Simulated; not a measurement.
# Hg⁴⁺ in [Xe] 4f14 5d8: an all-electron calculation

Aim: the levels, the sizes of the orbitals and the parts of the energy of the mercury ion Hg4+.

The numbers are computed with a radial shooting solver on a logarithmic mesh, Libxc functionals (scalar-relativistic Kohn-Sham, OLYP, spin-polarised, spherical densities, point nucleus; open shells are filled with parallel spins first), except any that are marked as measured or tabulated.

## Step 1: What is computed

| Item | Value |
| --- | --- |
| element | mercury (Z = 80) |
| charge | +4 |
| electrons | 76 |
| configuration | [Xe] 4f14 5d8 |

The outer shells:

Hg⁴⁺
```
[Xe] core
4f [↑↓][↑↓][↑↓][↑↓][↑↓][↑↓][↑↓]
5d [↑↓][↑↓][↑↓][↑ ][↑ ]
```

## Step 2: The run

Settings of this run:

```text
Z 80
configuration [Xe] 4f14 5d8 6s0 6p0 5f0 6d0
relativity scalar-relativistic
functional optx,lyp
spin polarised
nucleus point
c 137.035999084
```

Q: Predict the outcome of this run.

As calculated:

| quantity | value |
| --- | --- |
| total energy | -19625.4058 hartree |
| exchange-correlation share of it | 1.91 % |
| −T/E | 1.1229 |
| highest occupied level | 5d down, -56.501 eV |
| most extended occupied level | 5d down, <r> = 1.33 bohr |
| radius at density 0.001 e/bohr³ | 3.08 bohr |
| maxima of the radial density | 4 |
| ionisation energy, NIST | 61.2 (exp.) eV |

5 principal shells are occupied and 4 maxima appear in the radial density; where shells overlap, one shows as a shoulder or not at all. Relativity lifts −T/E to 1.123. Minus the highest eigenvalue, 56.501 eV, is 92 % of the tabulated ionisation energy (61.2 eV). Open shells are spherical and high-spin; term and fine-structure splittings are not resolved. Spin-orbit splitting is averaged out at the scalar-relativistic level.

**Sources of the measured values.**

NIST reports: ionisation energy of Hg⁴⁺ 61.2 ± 0.2 eV.

The run behind this took 0.36 s (wall time) on one thread (processor not recorded).
